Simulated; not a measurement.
**YS: one atom moved over a plane**

The task, for YS: map the energy of atom 2 (S) over a plane.

Method: DFT PBEsol, scalar-relativistic, plane waves, PAW.

## Step 1: The structure to begin with

The structure is cubic, space group Fm-3m (No. 225). Conventional cell: a = 5.487 Å, b = 5.487 Å, c = 5.487 Å, α = 90.00°, β = 90.00°, γ = 90.00°. Around Y (site symmetry m-3m) lie 6 S at 2.74 Å. Around S (site symmetry m-3m) lie 6 Y at 2.74 Å.

Coordinates:

```xyz
2
Lattice="0.0000 2.7437 2.7437 2.7437 0.0000 2.7437 2.7437 2.7437 0.0000" Properties=species:S:1:pos:R:3 pbc="T T T"
Y     2.7437    2.7437    2.7437
S     0.0000    0.0000    0.0000
```

The cell is taken as given, not relaxed at this level.

## Step 2: The reference cell

The reference gives a free energy of -4684.2623 eV, pressure -1.53 GPa, largest force 0.000 eV/Å and gap on the mesh none (metal). It was computed beforehand with the settings of the runs below.

## Step 3: Setting up one atom moved over a plane

Atom 2 (S) is moved by p along (1.000, 0.000, 0.000) and q along (0.000, 1.000, 0.000) (Å), all else fixed; its images in the other cells move with it. Points alike by symmetry are run once.

## Step 4: Point p = -0.600, q = -0.600

Input file input.yaml:

```yaml
crystal:
  lattice:
    - [0.0, 2.74365, 2.74365]
    - [2.74365, 0.0, 2.74365]
    - [2.74365, 2.74365, 0.0]
  atoms:
    - { symbol: "Y", position: [0.5, 0.5, 0.5] }
    - { symbol: S, position: [0.0, 0.0, -0.2186867859] }
basis:
  ecutwfc: 420
kpoints:
  mp_grid: { grid: [16, 16, 16] }
hamiltonian:
  xc: pbesol
scf:
  occupations: { method: gaussian, width: 0.15 }
output:
  forces: true
  stress: true
  eigenvalues: true
```

Launch:

```sh
dft run input.yaml --threads 1 --pin off --max-ram 2560MiB --backend cpu --events-out ev --progress --plain --runs-dir out
```

Standard output, shortened:

```text
Warning: RAYON_NUM_THREADS=1 ignored (pool sized by the plan → 1); use --threads N
[...]
Pseudopotentials: kind: paw
Pseudopotential: Y, paw, valence charge 11, recommended cutoff 420 eV (normal), Y.paw
Pseudopotential: S, paw, valence charge 6, recommended cutoff 420 eV (normal), S.paw
Functional definition: PBEsol
[...]
Crystal: 2 atoms, lattice volume = 41.306 Å³
Basis set: ecut = 420 eV, 869 PW (Γ), exchange–correlation on 54×54×54 points (8 copies of the dense FFT grid, shifted against one another)
Bands: 13, of which v1, the nominal top of the filled ones, is band 9 counted from 1 (8 counted from 0)
Symmetry: 4 space group operations
Space group: Imm2 (ITA 44), of the structure as read, at distance tolerance 3.5e-5 Å
k-points: 621 of 4096 (time reversal used)
[...]
SCF iter   1: F=—  HF=-4681.567308 eV  |F-HF|=—  |Δ(HF+E_count)|=         —  Δρ=5.24e-3  dr2=1.06e-2  ethr=1.77e-3  ⟨swp⟩=5.0  Hψ=50165  notcnv=0
[...]
SCF iter   6: F=-4681.564907 eV  HF=-4681.564907 eV  |F-HF|=5.02e-9  |Δ(HF+E_count)|=   7.48e-8  Δρ=7.62e-6  dr2=2.16e-8  ethr=5.88e-10  ⟨swp⟩=6.5  Hψ=38854  notcnv=0
[...]
SCF converged after 6 iterations
Free energy (F): -4681.564907 eV
[...]
E sigma→0 (E₀):  -4681.557014 eV
Entropy (-TS):   -0.015784 eV (-7.892 meV/atom)
Fermi energy:    11.970670 eV
[...]
--- Forces (eV/Å), atoms counted from 1 ---
  atom   1  Y     -4.55341370    -4.55341370     0.00000000
  atom   2  S      4.55340750     4.55340750     0.00000000
[...]
--- Stress (GPa, compression-positive) ---
       42.760364     -23.359391      -0.000000
      -23.359391      42.760364       0.000000
       -0.000000       0.000000      -5.053067
  P = ⅓ Tr σ = 26.8226 GPa (268.226 kbar)
--- Band table (eV; the first three rows and the last of 621) ---
  k-point 0: bands = ["-30.5865", "-11.0471", "-10.7918", "-10.5074", "-2.7766", "7.1490", "7.6797", "7.7940", "11.7130", "12.6235", "13.4029", "14.6709", "15.9163"]
[...]
```

It took 33 s on 1 thread of Arm Neoverse V1, shared host; peak memory 0.63 GiB.

## Step 5: p = -0.600, q = 0.000

Edit input.yaml of step 4 so:

```diff
@@ -7,3 +7,3 @@
     - { symbol: "Y", position: [0.5, 0.5, 0.5] }
-    - { symbol: S, position: [0.0, 0.0, -0.2186867859] }
+    - { symbol: S, position: [0.1093433929, -0.1093433929, -0.1093433929] }
 basis:
```

Launch:

```sh
dft run input.yaml --threads 1 --pin off --max-ram 2560MiB --backend cpu --events-out ev --progress --plain --runs-dir out
```

Standard output, shortened:

```text
Warning: RAYON_NUM_THREADS=1 ignored (pool sized by the plan → 1); use --threads N
[...]
[... 4 set-up lines as earlier in the session ...]
[...]
Crystal: 2 atoms, lattice volume = 41.306 Å³
Basis set: ecut = 420 eV, 869 PW (Γ), exchange–correlation on 54×54×54 points (8 copies of the dense FFT grid, shifted against one another)
Bands: 13, of which v1, the nominal top of the filled ones, is band 9 counted from 1 (8 counted from 0)
Symmetry: 8 space group operations
Space group: I4mm (ITA 107), of the structure as read, at distance tolerance 3.5e-5 Å
k-points: 349 of 4096 (time reversal used)
[...]
SCF iter   1: F=—  HF=-4682.408882 eV  |F-HF|=—  |Δ(HF+E_count)|=         —  Δρ=4.00e-3  dr2=6.28e-3  ethr=1.77e-3  ⟨swp⟩=5.0  Hψ=27736  notcnv=0
[...]
SCF iter   6: F=-4682.406632 eV  HF=-4682.406632 eV  |F-HF|=7.39e-10  |Δ(HF+E_count)|=   2.36e-8  Δρ=4.69e-6  dr2=8.29e-9  ethr=5.88e-10  ⟨swp⟩=5.6  Hψ=20773  notcnv=0
[...]
SCF converged after 6 iterations
Free energy (F): -4682.406632 eV
[...]
E sigma→0 (E₀):  -4682.400939 eV
Entropy (-TS):   -0.011387 eV (-5.693 meV/atom)
Fermi energy:    12.119071 eV
[...]
--- Forces (eV/Å), atoms counted from 1 ---
  atom   1  Y     -8.19674227    -0.00000000     0.00000000
  atom   2  S      8.19674481    -0.00000000     0.00000000
[...]
--- Stress (GPa, compression-positive) ---
       58.612790       0.000000       0.000000
        0.000000      -2.575181       0.000000
        0.000000       0.000000      -2.575181
  P = ⅓ Tr σ = 17.8208 GPa (178.208 kbar)
--- Band table (eV; the first three rows and the last of 349) ---
  k-point 0: bands = ["-30.7094", "-11.2195", "-10.6509", "-10.6509", "-2.6335", "7.7363", "7.7363", "8.0512", "12.4753", "13.1274", "13.2210", "13.5892", "13.5892"]
[...]
```

It took 18 s on 1 thread of Arm Neoverse V1, shared host; peak memory 0.48 GiB.

## Step 6: p = -0.600, q = -0.300

Edit input.yaml of step 5 so:

```diff
@@ -7,3 +7,3 @@
     - { symbol: "Y", position: [0.5, 0.5, 0.5] }
-    - { symbol: S, position: [0.1093433929, -0.1093433929, -0.1093433929] }
+    - { symbol: S, position: [0.0546716965, -0.0546716965, -0.1640150894] }
 basis:
@@ -20 +20,5 @@
   eigenvalues: true
+  write_density: true
+  write_potential: true
+  elf: true
+  volumetric_format: npy
```

Launch:

```sh
dft run input.yaml --threads 1 --pin off --max-ram 2560MiB --backend cpu --events-out ev --progress --plain --runs-dir out
```

Standard output:

```text
[... 31 lines left out ...]
SCF 1 converged in 6 iterations: F = -4682.283970 eV  dr2 = 1.11e-8
SCF converged after 6 iterations
Free energy (F): -4682.283970 eV
Harris-Foulkes:  -4682.283970 eV  (|F-HF|=3.58e-10)
Internal energy: -4682.269900 eV  (E = F + TS)
E sigma→0 (E₀):  -4682.276935 eV
Entropy (-TS):   -0.014069 eV (-7.035 meV/atom)
Fermi energy:    12.086450 eV
--- Per-component energies (eV) ---
  E_band       = -77.169043
  E_kinetic    = 424.110400
  E_local      = -661.758237  (includes V_loc(G=0)·N_el)
  E_nonlocal   = 81.035772
  E_hartree    = 215.841308
  E_xc         = -272.642096
  E_vxc        = -291.917922  (∫ρ·V_xc dr)
  E_paw        = -3358.328661  (= ΣΔE_a)
  E_vpaw       = -60.321638  (= ΣTr[D̂ρ^β])
  E_aug_tail   = 0.000004  (compensation charges beyond the density's cutoff)
  E_ewald      = -1110.739113
  E_core_change = 0.210722  (= ΣΔE_core)
  E_smearing   = -0.014069  (= −TS)
  E_closure    = 0.000000  (closes the sum)
  Σ components = -4682.283970   (vs F -4682.283970, Δ=0.00e0)
--- Forces (eV/Å), atoms counted from 1 ---
  atom   1  Y     -7.18555625    -0.96006442     0.00000000
  atom   2  S      7.18554954     0.96007002     0.00000000
  max |Σ_I F_I| component: 6.70e-6 eV/Å
--- Stress (GPa, compression-positive) ---
       53.535000     -10.514126       0.000000
      -10.514126       7.555299       0.000000
        0.000000       0.000000      -3.082716
  P = ⅓ Tr σ = 19.3359 GPa (193.359 kbar)
--- Band table (eV; the first three rows and the last of 1098) ---
  k-point 0: bands = ["-30.6654", "-11.1338", "-10.6832", "-10.5982", "-2.6869", "7.5406", "7.7573", "7.9318", "12.1126", "12.9970", "13.1372", "14.0654", "14.4399"]
  k-point 1: bands = ["-30.6642", "-11.1410", "-10.6915", "-10.6046", "-2.6468", "7.4028", "7.7163", "7.9382", "12.1432", "12.9135", "13.1547", "14.0595", "14.7431"]
  k-point 2: bands = ["-30.6607", "-11.1627", "-10.7170", "-10.6187", "-2.5325", "7.0750", "7.6126", "7.8950", "12.2404", "12.7960", "13.0881", "14.4445", "15.2970"]
  k-point 1097: bands = ["-30.6226", "-11.3086", "-10.9521", "-10.8159", "-1.9716", "6.5064", "6.7026", "8.0375", "12.4890", "14.2671", "15.1169", "15.7511", "16.2292"]
```

It took 83 s on 1 thread of Arm Neoverse V1, shared host; peak memory 0.89 GiB.

The maps below are laid out on this run's own conventional cell (a, b, c = 5.487, 5.487, 3.880 Å).

Density in a lattice plane of the grid's cell (edges 5.49 and 3.88 Å, at 0.000 of the third edge), which holds Y and S.

Values in e/Å³, 8 rows by 12 columns:
```
0.60 0.18 0.10 0.38 2.17 3.60 3.21 1.27 1.03 1.15 0.16 0.99
0.20 0.08 0.13 0.62 1.81 1.83 0.69 0.61 1.18 0.95 1.14 0.69
0.08 0.07 0.14 0.36 0.49 0.28 0.27 0.61 0.98 0.98 0.57 0.21
0.08 0.10 0.13 0.14 0.11 0.12 0.23 0.42 0.51 0.38 0.19 0.09
0.19 0.21 0.17 0.11 0.08 0.11 0.20 0.40 0.58 0.39 0.15 0.13
0.54 0.44 0.22 0.10 0.08 0.16 0.66 1.77 1.79 0.61 0.26 0.40
0.99 0.55 0.19 0.09 0.19 1.18 3.21 3.62 2.14 0.59 0.80 1.06
1.02 0.39 0.12 0.13 0.97 3.42 3.13 3.31 1.14 1.09 1.11 0.75
```
Columns run along the first of these edges and rows up along the second, over one cell in 12 and 8 even steps from the bottom left corner. Atoms in the plane (fractional): Y at (0.50, 0.00), S at (0.84, 0.89).

ELF in the same plane.

Values, 8 rows by 12 columns:
```
0.84 0.48 0.08 0.46 0.84 0.74 0.80 0.52 0.69 0.54 0.02 0.58
0.62 0.12 0.10 0.60 0.84 0.84 0.38 0.55 0.81 0.38 0.70 0.85
0.17 0.06 0.08 0.34 0.45 0.19 0.34 0.82 0.83 0.83 0.79 0.52
0.12 0.12 0.08 0.07 0.06 0.17 0.59 0.69 0.60 0.38 0.18 0.08
0.52 0.53 0.37 0.17 0.10 0.18 0.20 0.21 0.31 0.25 0.06 0.20
0.82 0.79 0.61 0.23 0.08 0.11 0.50 0.79 0.83 0.45 0.21 0.74
0.81 0.81 0.55 0.11 0.18 0.74 0.79 0.75 0.79 0.28 0.77 0.79
0.80 0.77 0.26 0.09 0.76 0.80 0.33 0.77 0.46 0.80 0.53 0.25
```
Columns run along the first of these edges and rows up along the second, over one cell in 12 and 8 even steps from the bottom left corner. Atoms in the plane (fractional): Y at (0.50, 0.00), S at (0.84, 0.89).

Both are smooth fields of the valence electrons: close to the nuclei they are not physical.

The highest ELF values outside the cores: 0.86 beside S, off the lines to its neighbours, 0.8 Å from S; 0.84 in the shell around S, 0.8 Å from S.

## Step 7: p = -0.300, q = 0.000

Edit input.yaml of step 6 so:

```diff
@@ -7,3 +7,3 @@
     - { symbol: "Y", position: [0.5, 0.5, 0.5] }
-    - { symbol: S, position: [0.0546716965, -0.0546716965, -0.1640150894] }
+    - { symbol: S, position: [0.0546716965, -0.0546716965, -0.0546716965] }
 basis:
@@ -20,5 +20 @@
   eigenvalues: true
-  write_density: true
-  write_potential: true
-  elf: true
-  volumetric_format: npy
```

Launch:

```sh
dft run input.yaml --threads 1 --pin off --max-ram 2560MiB --backend cpu --events-out ev --progress --plain --runs-dir out
```

Standard output, shortened:

```text
Warning: RAYON_NUM_THREADS=1 ignored (pool sized by the plan → 1); use --threads N
[...]
[... 4 set-up lines as earlier in the session ...]
[...]
Crystal: 2 atoms, lattice volume = 41.306 Å³
Basis set: ecut = 420 eV, 869 PW (Γ), exchange–correlation on 54×54×54 points (8 copies of the dense FFT grid, shifted against one another)
Bands: 13, of which v1, the nominal top of the filled ones, is band 9 counted from 1 (8 counted from 0)
[... 2 set-up lines as earlier in the session ...]
k-points: 349 of 4096 (time reversal used)
[...]
SCF iter   1: F=—  HF=-4683.907867 eV  |F-HF|=—  |Δ(HF+E_count)|=         —  Δρ=3.62e-3  dr2=7.26e-3  ethr=1.77e-3  ⟨swp⟩=5.7  Hψ=25860  notcnv=0
[...]
SCF iter   6: F=-4683.903401 eV  HF=-4683.903401 eV  |F-HF|=7.49e-9  |Δ(HF+E_count)|=   6.39e-9  Δρ=7.35e-6  dr2=2.40e-8  ethr=5.88e-10  ⟨swp⟩=6.3  Hψ=21704  notcnv=0
[...]
SCF converged after 6 iterations
Free energy (F): -4683.903401 eV
[...]
E sigma→0 (E₀):  -4683.898146 eV
Entropy (-TS):   -0.010510 eV (-5.255 meV/atom)
Fermi energy:    12.245899 eV
[...]
--- Forces (eV/Å), atoms counted from 1 ---
  atom   1  Y     -2.61166232    -0.00000000     0.00000000
  atom   2  S      2.61163281    -0.00000000     0.00000000
[...]
--- Stress (GPa, compression-positive) ---
       11.950863       0.000000       0.000000
        0.000000      -1.908143      -0.000000
        0.000000      -0.000000      -1.908143
  P = ⅓ Tr σ = 2.7115 GPa (27.115 kbar)
--- Band table (eV; the first three rows and the last of 349) ---
  k-point 0: bands = ["-30.8427", "-10.9118", "-10.8067", "-10.8067", "-2.7493", "8.5491", "8.5667", "8.5667", "12.2215", "12.5732", "12.5732", "13.0451", "13.4332"]
[...]
```

Run time: 18 s. Hardware: 1 thread of Arm Neoverse V1, shared host; peak memory 0.48 GiB.

## Step 8: At p = -0.300, q = -0.300

Edit input.yaml of step 7 so:

```diff
@@ -7,3 +7,3 @@
     - { symbol: "Y", position: [0.5, 0.5, 0.5] }
-    - { symbol: S, position: [0.0546716965, -0.0546716965, -0.0546716965] }
+    - { symbol: S, position: [0.0, 0.0, -0.1093433929] }
 basis:
```

Launch:

```sh
dft run input.yaml --threads 1 --pin off --max-ram 2560MiB --backend cpu --events-out ev --progress --plain --runs-dir out
```

Standard output, shortened:

```text
[...]
SCF converged after 6 iterations
Free energy (F): -4683.593666 eV
[...]
E sigma→0 (E₀):  -4683.588276 eV
Entropy (-TS):   -0.010779 eV (-5.390 meV/atom)
Fermi energy:    12.180126 eV
[...]
--- Forces (eV/Å), atoms counted from 1 ---
  atom   1  Y     -2.27810204    -2.27810204     0.00000000
  atom   2  S      2.27808163     2.27808163     0.00000000
[...]
--- Stress (GPa, compression-positive) ---
       10.695544      -3.759679       0.000000
       -3.759679      10.695544       0.000000
       -0.000000       0.000000      -2.647238
  P = ⅓ Tr σ = 6.2480 GPa (62.480 kbar)
--- Band table (eV; the first three rows and the last of 621) ---
  k-point 0: bands = ["-30.7879", "-10.8501", "-10.8444", "-10.7463", "-2.7523", "8.2252", "8.3140", "8.3555", "12.0396", "12.7076", "13.1398", "13.3138", "13.7613"]
[...]
```

Run time: 32 s. Hardware: 1 thread of Arm Neoverse V1, shared host; peak memory 0.63 GiB.

## Step 9: All points together

Energy above the undisturbed cell in eV/cell; points alike by symmetry are filled in, and a dash was not computed:

| p \ q | -0.600 | -0.300 | 0.000 | 0.300 | 0.600 |
| --- | --- | --- | --- | --- | --- |
| -0.600 | 2.697 | 1.978 | 1.856 | 1.978 | 2.697 |
| -0.300 | 1.978 | 0.669 | 0.359 | 0.669 | 1.978 |
| 0.000 | 1.856 | 0.359 | 0.000 | 0.359 | 1.856 |
| 0.300 | 1.978 | 0.669 | 0.359 | 0.669 | 1.978 |
| 0.600 | 2.697 | 1.978 | 1.856 | 1.978 | 2.697 |

Pressure in GPa:

| p \ q | -0.600 | -0.300 | 0.000 | 0.300 | 0.600 |
| --- | --- | --- | --- | --- | --- |
| -0.600 | 26.8 | 19.3 | 17.8 | 19.3 | 26.8 |
| -0.300 | 19.3 | 6.2 | 2.7 | 6.2 | 19.3 |
| 0.000 | 17.8 | 2.7 | -1.5 | 2.7 | 17.8 |
| 0.300 | 19.3 | 6.2 | 2.7 | 6.2 | 19.3 |
| 0.600 | 26.8 | 19.3 | 17.8 | 19.3 | 26.8 |

## Step 10: Outcome

| quantity | value |
| --- | --- |
| highest point | 2.697 eV/cell at (p, q) = (-0.600, -0.600) |
| lowest point away from the origin | 0.359 eV/cell at (-0.300, 0.000) |

What this shows: The undisturbed cell is the lowest computed point. The final runs have no spin polarisation, so a magnetic state may lie lower.
